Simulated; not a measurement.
# CH₈N₃V: one molecule under many settings

Aim: run CH₈N₃V under a spread of inputs, and see what each costs and gives.

Computed with an electronic-structure code, Gaussian basis. Level: the settings change from run to run.

### 1 The geometry

An earlier PBE0-D4 in a triple-zeta def2 set relaxation fixed the geometry.

SMILES `[CH3][V](=[NH])([NH2])[NH2]`, 13 atoms, charge 0, spin multiplicity 1.

Atoms are counted from 1 here; the program's logs count them from 0.

Bond lengths: C1–V2 2.031 Å, C1–H6 1.097 Å, C1–H7 1.091 Å, C1–H8 1.091 Å, V2–N3 1.609 Å, V2–N4 1.835 Å, V2–N5 1.835 Å, N3–H9 1.010 Å, N4–H10 1.012 Å, N4–H11 1.008 Å, N5–H12 1.012 Å, N5–H13 1.008 Å. Angles: V2–C1–H6 107.2°, V2–C1–H7 110.7°, V2–C1–H8 110.7°, H6–C1–H7 109.2°, H6–C1–H8 109.2°, H7–C1–H8 109.9°, C1–V2–N3 104.6°, C1–V2–N4 106.8°, C1–V2–N5 106.8°, N3–V2–N4 109.5°, N3–V2–N5 109.5°, N4–V2–N5 118.7°, V2–N3–H9 174.0°, V2–N4–H10 122.3°, V2–N4–H11 126.7°, H10–N4–H11 110.5°, V2–N5–H12 122.3°, V2–N5–H13 126.7° and more.

### 2 revPBE/def2-TZVPD

Set apart from the defaults: finite nuclei, D4 dispersion.

in.yaml

```yaml
crystal:
  periodic: [false, false, false]
  atoms:
    - {symbol: C, position_ang: [-1.671952, 0.166447, -0.310177]}
    - {symbol: V, position_ang: [0.280581, -0.151562, 0.147951]}
    - {symbol: N, position_ang: [0.262470, -1.416797, 1.141223]}
    - {symbol: N, position_ang: [1.124418, -0.612625, -1.414981]}
    - {symbol: N, position_ang: [0.860875, 1.332533, 1.057967]}
    - {symbol: H, position_ang: [-1.709152, 1.026304, -0.990658]}
    - {symbol: H, position_ang: [-2.096982, -0.705275, -0.810355]}
    - {symbol: H, position_ang: [-2.246104, 0.395721, 0.588999]}
    - {symbol: H, position_ang: [0.145656, -2.211146, 1.753743]}
    - {symbol: H, position_ang: [1.361296, 0.069833, -2.123787]}
    - {symbol: H, position_ang: [1.514579, -1.512604, -1.646230]}
    - {symbol: H, position_ang: [1.072008, 2.205345, 0.591183]}
    - {symbol: H, position_ang: [1.122806, 1.379022, 2.030024]}
basis:
  gaussian: {orbitals: def2-TZVPD, nuclear_model: gaussian}
hamiltonian: {xc: {name: revPBE}, dispersion: d4}
output: {forces: true}
```

Launch:

```console
$ dft run in.yaml --threads 4 --pin off --events-out ev --progress --plain --max-ram 11315MiB
```

The log of the run:

```text
Functional definition: revPBE
  name "revPBE"
  cite "Zhang & Yang, Phys. Rev. Lett. 80, 890 (1998) doi:10.1103/PhysRevLett.80.890"
  cite "Perdew, Burke & Ernzerhof, Phys. Rev. Lett. 77, 3865 (1996) doi:10.1103/PhysRevLett.77.3865"
  parameter kappa = 1.245
  parameter beta = 0.06672455060314922
  exchange = pbe_x(kappa = kappa, mu = beta*pi^2/3)
  correlation = pbe_c(beta = beta)
1572 factors; their error is unknown
mean field evaluation 1: about -31294.3084 eV, gradient 1.3e2 eV
mean field evaluation 2: about -30938.4398 eV, gradient 5.0e2 eV
mean field evaluation 4: about -31270.8135 eV, gradient 2.1e2 eV
mean field evaluation 8: about -31325.3751 eV, gradient 4.3e-1 eV
mean field -31325.37529741 eV, -1151.1863090779 hartree, gradient 1.7e-5 eV, S^2 0.000000; 0 other end points of the search recorded, 0 dependent functions left out
the calculation of the forces begins
reference -31325.37539029 eV, -1151.1863124911 hartree; 29, 29 occupied and 239, 239 virtual orbitals, 1572 factors
Total energy: -31326.13976475 eV, -1151.2144027345 hartree
Atom 0 at    -1.671952     0.166447    -0.310177 Å, force    -0.069965     0.003264    -0.010068 eV/Å
Atom 1 at     0.280581    -0.151562     0.147951 Å, force    -0.111506     0.692725    -0.556432 eV/Å
Atom 2 at     0.262470    -1.416797     1.141223 Å, force     0.024138    -0.722050     0.570594 eV/Å
Atom 3 at     1.124418    -0.612625    -1.414981 Å, force    -0.012766    -0.089442    -0.079174 eV/Å
Atom 4 at     0.860875     1.332533     1.057967 Å, force    -0.032030     0.053403     0.102566 eV/Å
Atom 5 at    -1.709152     1.026304    -0.990658 Å, force    -0.011636     0.209633    -0.166198 eV/Å
Atom 6 at    -2.096982    -0.705275    -0.810355 Å, force    -0.121476    -0.211774    -0.121312 eV/Å
Atom 7 at    -2.246104     0.395721     0.588999 Å, force    -0.157197     0.053503     0.216000 eV/Å
Atom 8 at     0.145656    -2.211146     1.753743 Å, force    -0.028982    -0.317876     0.246924 eV/Å
Atom 9 at     1.361296     0.069833    -2.123787 Å, force     0.114392     0.251673    -0.294975 eV/Å
Atom 10 at     1.514579    -1.512604    -1.646230 Å, force     0.181111    -0.344171    -0.132956 eV/Å
Atom 11 at     1.072008     2.205345     0.591183 Å, force     0.100135     0.357062    -0.161002 eV/Å
Atom 12 at     1.122806     1.379022     2.030024 Å, force     0.125783     0.064052     0.386034 eV/Å
Dipole moment:     0.306873     0.125954    -0.066333 e Å
```

Run time: 4 s. Hardware: 4 threads of Arm Neoverse V2, shared host; peak memory 0.41 GiB.

Largest force 0.921 eV/Å, dipole 1.62 D.

### 3 PBE0-DH/STO-3G

Changes to in.yaml since step 2:

```diff
@@ -17,4 +17,4 @@
 basis:
-  gaussian: {orbitals: def2-TZVPD, nuclear_model: gaussian}
-hamiltonian: {xc: {name: revPBE}, dispersion: d4}
+  gaussian: {orbitals: STO-3G}
+hamiltonian: {xc: {name: PBE0-DH}}
 output: {forces: true}
```

Launched as before.

The log of the run:

```text
Functional definition: PBE0-DH
  name "PBE0-DH"
  cite "Brémond & Adamo, J. Chem. Phys. 135, 024106 (2011) doi:10.1063/1.3604569"
  cite "Perdew, Burke & Ernzerhof, Phys. Rev. Lett. 77, 3865 (1996) doi:10.1103/PhysRevLett.77.3865"
  parameter a = 1/2
  parameter c = 1/8
  exchange = (1 - a)*pbe_x + a*exact_x
  correlation = (1 - c)*pbe_c + c*(mp2_os + mp2_ss)
635 factors; integrals over basis functions are off by at most 7.6e-4 eV
mean field evaluation 1: about -30959.3131 eV, gradient 6.8e1 eV
mean field evaluation 2: about -30959.3408 eV, gradient 6.8e1 eV
mean field evaluation 4: about -30972.6851 eV, gradient 9.5e0 eV
mean field evaluation 8: about -30972.9079 eV, gradient 3.6e-1 eV
mean field evaluation 16: about -30972.9084 eV, gradient 2.9e-5 eV
mean field evaluation 32: about -30951.7085 eV, gradient 4.1e1 eV
mean field -30972.90839308 eV, -1138.2333892542 hartree, gradient 2.5e-6 eV, S^2 0.000000; 0 other end points of the search recorded, 0 dependent functions left out
9 core orbitals not correlated: weight in the atoms' cores, before any rotation towards them, 1.000 or more for the frozen orbitals, at most 0.000 for the correlated occupied ones
reference -30972.90840889 eV, -1138.2333898355 hartree; 20, 20 occupied and 17, 17 virtual orbitals, 635 factors
second order -17.64564215 eV of doubles, -0.00000000 eV of singles
the calculation of the forces begins
Total energy: -30975.11411416 eV, -1138.3144480091 hartree
Atom 0 at    -1.671952     0.166447    -0.310177 Å, force     1.414951     0.042681     0.116985 eV/Å
Atom 1 at     0.280581    -0.151562     0.147951 Å, force     0.676720    -1.741296     1.442279 eV/Å
Atom 2 at     0.262470    -1.416797     1.141223 Å, force     0.293103     3.909133    -3.043585 eV/Å
Atom 3 at     1.124418    -0.612625    -1.414981 Å, force    -1.861215     1.259140     3.425179 eV/Å
Atom 4 at     0.860875     1.332533     1.057967 Å, force    -1.257771    -3.193870    -2.235909 eV/Å
Atom 5 at    -1.709152     1.026304    -0.990658 Å, force    -0.331087    -0.098785     0.042389 eV/Å
Atom 6 at    -2.096982    -0.705275    -0.810355 Å, force    -0.176424     0.141700     0.009347 eV/Å
Atom 7 at    -2.246104     0.395721     0.588999 Å, force    -0.157819     0.006772    -0.161906 eV/Å
Atom 8 at     0.145656    -2.211146     1.753743 Å, force    -0.150515    -1.310328     1.014728 eV/Å
Atom 9 at     1.361296     0.069833    -2.123787 Å, force     0.353760     0.688938    -1.002073 eV/Å
Atom 10 at     1.514579    -1.512604    -1.646230 Å, force     0.540032    -1.073152    -0.417199 eV/Å
Atom 11 at     1.072008     2.205345     0.591183 Å, force     0.288689     1.169410    -0.391241 eV/Å
Atom 12 at     1.122806     1.379022     2.030024 Å, force     0.367577     0.199659     1.201006 eV/Å
Dipole moment:     0.394061     0.154564    -0.079571 e Å
```

Run time: 2.1 s. Hardware: 4 threads of Arm Neoverse V2, shared host.

Largest force 4.963 eV/Å, dipole 2.07 D.

### 4 BHLYP/6-31G

This run has atoms shaken by 0.03 Å.

in.yaml

```yaml
crystal:
  periodic: [false, false, false]
  atoms:
    - {symbol: C, position_ang: [-1.586458, 0.135845, -0.295765]}
    - {symbol: V, position_ang: [0.256228, -0.129670, 0.118200]}
    - {symbol: N, position_ang: [0.236185, -1.437248, 1.128741]}
    - {symbol: N, position_ang: [1.137533, -0.626443, -1.384873]}
    - {symbol: N, position_ang: [0.824992, 1.327380, 1.021189]}
    - {symbol: H, position_ang: [-1.696441, 1.064416, -1.038827]}
    - {symbol: H, position_ang: [-2.082051, -0.691145, -0.805249]}
    - {symbol: H, position_ang: [-2.256750, 0.376136, 0.611418]}
    - {symbol: H, position_ang: [0.199708, -2.259250, 1.745351]}
    - {symbol: H, position_ang: [1.300260, 0.005280, -2.126960]}
    - {symbol: H, position_ang: [1.479442, -1.443104, -1.626946]}
    - {symbol: H, position_ang: [1.106193, 2.149806, 0.540398]}
    - {symbol: H, position_ang: [1.091706, 1.396196, 2.038464]}
basis:
  gaussian: {orbitals: 6-31G}
hamiltonian: {xc: {name: BHLYP}}
```

The command is unchanged.

The log of the run:

```text
Functional definition: BHLYP
  name "BHLYP"
  cite "Becke, J. Chem. Phys. 98, 1372 (1993) doi:10.1063/1.464304"
  cite "Becke, Phys. Rev. A 38, 3098 (1988) doi:10.1103/PhysRevA.38.3098"
  cite "Lee, Yang & Parr, Phys. Rev. B 37, 785 (1988) doi:10.1103/PhysRevB.37.785"
  parameter a = 0.5
  exchange = (1 - a)*b88_x + a*exact_x
  correlation = lyp_c
1178 factors; integrals over basis functions are off by at most 2.3e-4 eV
mean field evaluation 1: about -31294.7879 eV, gradient 1.0e2 eV
mean field evaluation 2: about -31034.3736 eV, gradient 4.1e2 eV
mean field evaluation 4: about -31314.8342 eV, gradient 2.5e1 eV
mean field evaluation 8: about -31315.9906 eV, gradient 2.4e-1 eV
mean field evaluation 16: about -31315.9849 eV, gradient 1.3e-3 eV
mean field -31315.98492037 eV, -1150.8412190866 hartree, gradient 2.0e-5 eV, S^2 0.000000; 0 other end points of the search recorded, 0 dependent functions left out
reference -31315.98515876 eV, -1150.8412278473 hartree; 29, 29 occupied and 52, 52 virtual orbitals, 1178 factors
Total energy: -31315.98515876 eV, -1150.8412278473 hartree
```

It took 1.2 s on 4 threads of Arm Neoverse V2, shared host.

### 5 PBE-QIDH/def2-TZVPP

in.yaml

```yaml
crystal:
  periodic: [false, false, false]
  atoms:
    - {symbol: C, position_ang: [-1.671952, 0.166447, -0.310177]}
    - {symbol: V, position_ang: [0.280581, -0.151562, 0.147951]}
    - {symbol: N, position_ang: [0.262470, -1.416797, 1.141223]}
    - {symbol: N, position_ang: [1.124418, -0.612625, -1.414981]}
    - {symbol: N, position_ang: [0.860875, 1.332533, 1.057967]}
    - {symbol: H, position_ang: [-1.709152, 1.026304, -0.990658]}
    - {symbol: H, position_ang: [-2.096982, -0.705275, -0.810355]}
    - {symbol: H, position_ang: [-2.246104, 0.395721, 0.588999]}
    - {symbol: H, position_ang: [0.145656, -2.211146, 1.753743]}
    - {symbol: H, position_ang: [1.361296, 0.069833, -2.123787]}
    - {symbol: H, position_ang: [1.514579, -1.512604, -1.646230]}
    - {symbol: H, position_ang: [1.072008, 2.205345, 0.591183]}
    - {symbol: H, position_ang: [1.122806, 1.379022, 2.030024]}
basis:
  gaussian: {orbitals: def2-TZVPP}
hamiltonian: {xc: {name: PBE-QIDH}}
output: {forces: true}
```

Launched as before.

The log of the run:

```text
Functional definition: PBE-QIDH
  name "PBE-QIDH"
  cite "Brémond, Sancho-García, Pérez-Jiménez & Adamo, J. Chem. Phys. 141, 031101 (2014) doi:10.1063/1.4890314"
  cite "Perdew, Burke & Ernzerhof, Phys. Rev. Lett. 77, 3865 (1996) doi:10.1103/PhysRevLett.77.3865"
  parameter a = 3^(-1/3)
  parameter c = 1/3
  exchange = (1 - a)*pbe_x + a*exact_x
  correlation = (1 - c)*pbe_c + c*(mp2_os + mp2_ss)
1831 factors; integrals over basis functions are off by at most 1.2e-3 eV
mean field evaluation 1: about -31281.3144 eV, gradient 9.4e1 eV
mean field evaluation 2: about -31281.4465 eV, gradient 9.4e1 eV
mean field evaluation 4: about -31294.6617 eV, gradient 3.4e1 eV
mean field evaluation 8: about -31297.0210 eV, gradient 1.8e0 eV
mean field evaluation 16: about -31297.0348 eV, gradient 1.2e-2 eV
mean field -31297.03482544 eV, -1150.1448159427 hartree, gradient 5.4e-6 eV, S^2 0.000000; 0 other end points of the search recorded, 0 dependent functions left out; unrestricted orbitals would lower it
9 core orbitals not correlated: weight in the atoms' cores, before any rotation towards them, 1.000 or more for the frozen orbitals, at most 0.000 for the correlated occupied ones
reference -31297.03483987 eV, -1150.1448164731 hartree; 20, 20 occupied and 271, 271 virtual orbitals, 1831 factors
second order -47.32223806 eV of doubles, -0.00000000 eV of singles
the calculation of the forces begins
mean field evaluation 32: about -31296.8657 eV, gradient 8.6e-1 eV
Total energy: -31312.80891923 eV, -1150.7245031974 hartree
Atom 0 at    -1.671952     0.166447    -0.310177 Å, force    -0.344690    -0.021431    -0.019935 eV/Å
Atom 1 at     0.280581    -0.151562     0.147951 Å, force     0.095978     0.975496    -0.756726 eV/Å
Atom 2 at     0.262470    -1.416797     1.141223 Å, force    -0.093128    -0.775274     0.600103 eV/Å
Atom 3 at     1.124418    -0.612625    -1.414981 Å, force     0.161518    -0.254092    -0.179467 eV/Å
Atom 4 at     0.860875     1.332533     1.057967 Å, force     0.109820     0.128416     0.307009 eV/Å
Atom 5 at    -1.709152     1.026304    -0.990658 Å, force     0.022190    -0.129185     0.103973 eV/Å
Atom 6 at    -2.096982    -0.705275    -0.810355 Å, force     0.032659     0.131469     0.066024 eV/Å
Atom 7 at    -2.246104     0.395721     0.588999 Å, force     0.054595    -0.028870    -0.137603 eV/Å
Atom 8 at     0.145656    -2.211146     1.753743 Å, force     0.073550     0.026787    -0.013360 eV/Å
Atom 9 at     1.361296     0.069833    -2.123787 Å, force    -0.031176    -0.127305     0.129479 eV/Å
Atom 10 at     1.514579    -1.512604    -1.646230 Å, force    -0.034999     0.174042    -0.021160 eV/Å
Atom 11 at     1.072008     2.205345     0.591183 Å, force    -0.026912    -0.158829     0.089374 eV/Å
Atom 12 at     1.122806     1.379022     2.030024 Å, force    -0.019405     0.058775    -0.167712 eV/Å
Dipole moment:     0.339173     0.039998     0.004721 e Å
```

It took 25 s on 4 threads of Arm Neoverse V2, shared host; peak memory 1.1 GiB.

Largest force 1.238 eV/Å, dipole 1.64 D.

### 6 BHLYP/def2-mTZVPP

Changes to in.yaml since step 5:

```diff
@@ -17,4 +17,3 @@
 basis:
-  gaussian: {orbitals: def2-TZVPP}
-hamiltonian: {xc: {name: PBE-QIDH}}
-output: {forces: true}
+  gaussian: {orbitals: def2-mTZVPP}
+hamiltonian: {xc: {name: BHLYP}}
```

Launched as before.

The log of the run:

```text
Functional definition: BHLYP
  name "BHLYP"
  cite "Becke, J. Chem. Phys. 98, 1372 (1993) doi:10.1063/1.464304"
  cite "Becke, Phys. Rev. A 38, 3098 (1988) doi:10.1103/PhysRevA.38.3098"
  cite "Lee, Yang & Parr, Phys. Rev. B 37, 785 (1988) doi:10.1103/PhysRevB.37.785"
  parameter a = 0.5
  exchange = (1 - a)*b88_x + a*exact_x
  correlation = lyp_c
1666 factors; their error is unknown
mean field evaluation 1: about -31303.2086 eV, gradient 1.0e2 eV
mean field evaluation 2: about -31098.3832 eV, gradient 4.3e2 eV
mean field evaluation 4: about -31321.0194 eV, gradient 2.5e1 eV
mean field evaluation 8: about -31321.9925 eV, gradient 1.4e-1 eV
mean field evaluation 16: about -31322.1631 eV, gradient 7.0e-4 eV
mean field -31322.16309753 eV, -1151.0682629096 hartree, gradient 1.6e-5 eV, S^2 0.000000; 0 other end points of the search recorded, 0 dependent functions left out
reference -31322.16326905 eV, -1151.0682692128 hartree; 29, 29 occupied and 135, 135 virtual orbitals, 1666 factors
Total energy: -31322.16326905 eV, -1151.0682692128 hartree
```

Wall time 2.3 s (4 threads of Arm Neoverse V2, shared host); peak memory 0.36 GiB.

### 7 B2GP-PLYP/def2-SVPD

Options: high accuracy, the search for lower states set to full.

Changes to in.yaml since step 6:

```diff
@@ -17,3 +17,6 @@
 basis:
-  gaussian: {orbitals: def2-mTZVPP}
-hamiltonian: {xc: {name: BHLYP}}
+  gaussian: {orbitals: def2-SVPD}
+hamiltonian: {xc: {name: B2GP-PLYP}}
+accuracy: high
+scf: {lower_state_search: full}
+output: {forces: true}
```

The command is unchanged.

The log of the run:

```text
Functional definition: B2GP-PLYP
  name "B2GP-PLYP"
  cite "Karton, Tarnopolsky, Lamère, Schatz & Martin, J. Phys. Chem. A 112, 12868 (2008) doi:10.1021/jp801805p"
  cite "Becke, Phys. Rev. A 38, 3098 (1988) doi:10.1103/PhysRevA.38.3098"
  cite "Lee, Yang & Parr, Phys. Rev. B 37, 785 (1988) doi:10.1103/PhysRevB.37.785"
  parameter a = 0.65
  parameter c = 0.36
  exchange = (1 - a)*b88_x + a*exact_x
  correlation = (1 - c)*lyp_c + c*(mp2_os + mp2_ss)
3864 factors; integrals over basis functions are off by at most 4.1e-9 eV
mean field evaluation 1: about -31272.8463 eV, gradient 9.3e1 eV
mean field evaluation 2: about -31272.9440 eV, gradient 9.3e1 eV
mean field evaluation 4: about -31287.6157 eV, gradient 3.5e1 eV
mean field evaluation 8: about -31290.2958 eV, gradient 3.3e-1 eV
mean field evaluation 16: about -31290.3053 eV, gradient 2.8e-3 eV
mean field evaluation 32: about -31290.3053 eV, gradient 2.3e-7 eV
mean field evaluation 64: about -31236.9787 eV, gradient 1.1e2 eV
mean field evaluation 96: about -31290.3053 eV, gradient 2.0e-7 eV
mean field evaluation 128: about -31290.3053 eV, gradient 7.8e-7 eV
mean field -31290.30531778 eV, -1149.8975110976 hartree, gradient 5.5e-8 eV, S^2 0.000000; 3 other end points of the search recorded, 0 dependent functions left out; unrestricted orbitals would lower it
9 core orbitals not correlated: weight in the atoms' cores, before any rotation towards them, 1.000 or more for the frozen orbitals, at most 0.000 for the correlated occupied ones
reference -31290.30534402 eV, -1149.8975120621 hartree; 20, 20 occupied and 149, 149 virtual orbitals, 3864 factors
second order -40.77819162 eV of doubles, -0.00000000 eV of singles
the calculation of the forces begins
Total energy: -31304.98549300 eV, -1150.4369975866 hartree
Atom 0 at    -1.671952     0.166447    -0.310177 Å, force    -0.366038    -0.050830     0.000972 eV/Å
Atom 1 at     0.280581    -0.151562     0.147951 Å, force     0.104910     1.574480    -1.226969 eV/Å
Atom 2 at     0.262470    -1.416797     1.141223 Å, force    -0.095213    -1.248822     0.972332 eV/Å
Atom 3 at     1.124418    -0.612625    -1.414981 Å, force     0.108461    -0.295776    -0.111443 eV/Å
Atom 4 at     0.860875     1.332533     1.057967 Å, force     0.062098     0.047274     0.324846 eV/Å
Atom 5 at    -1.709152     1.026304    -0.990658 Å, force     0.053728     0.134789    -0.100366 eV/Å
Atom 6 at    -2.096982    -0.705275    -0.810355 Å, force    -0.094881    -0.163769    -0.107419 eV/Å
Atom 7 at    -2.246104     0.395721     0.588999 Å, force    -0.124235     0.054364     0.169993 eV/Å
Atom 8 at     0.145656    -2.211146     1.753743 Å, force     0.051861    -0.282534     0.227678 eV/Å
Atom 9 at     1.361296     0.069833    -2.123787 Å, force     0.049979     0.151162    -0.156819 eV/Å
Atom 10 at     1.514579    -1.512604    -1.646230 Å, force     0.122305    -0.202708    -0.130242 eV/Å
Atom 11 at     1.072008     2.205345     0.591183 Å, force     0.044333     0.192905    -0.103776 eV/Å
Atom 12 at     1.122806     1.379022     2.030024 Å, force     0.082691     0.089465     0.241214 eV/Å
Dipole moment:     0.354389     0.022154     0.020378 e Å
```

Wall time 54 s (4 threads of Arm Neoverse V2, shared host); peak memory 1.2 GiB.

Largest force 1.999 eV/Å, dipole 1.71 D.

(Continued in part 2 of 2.)
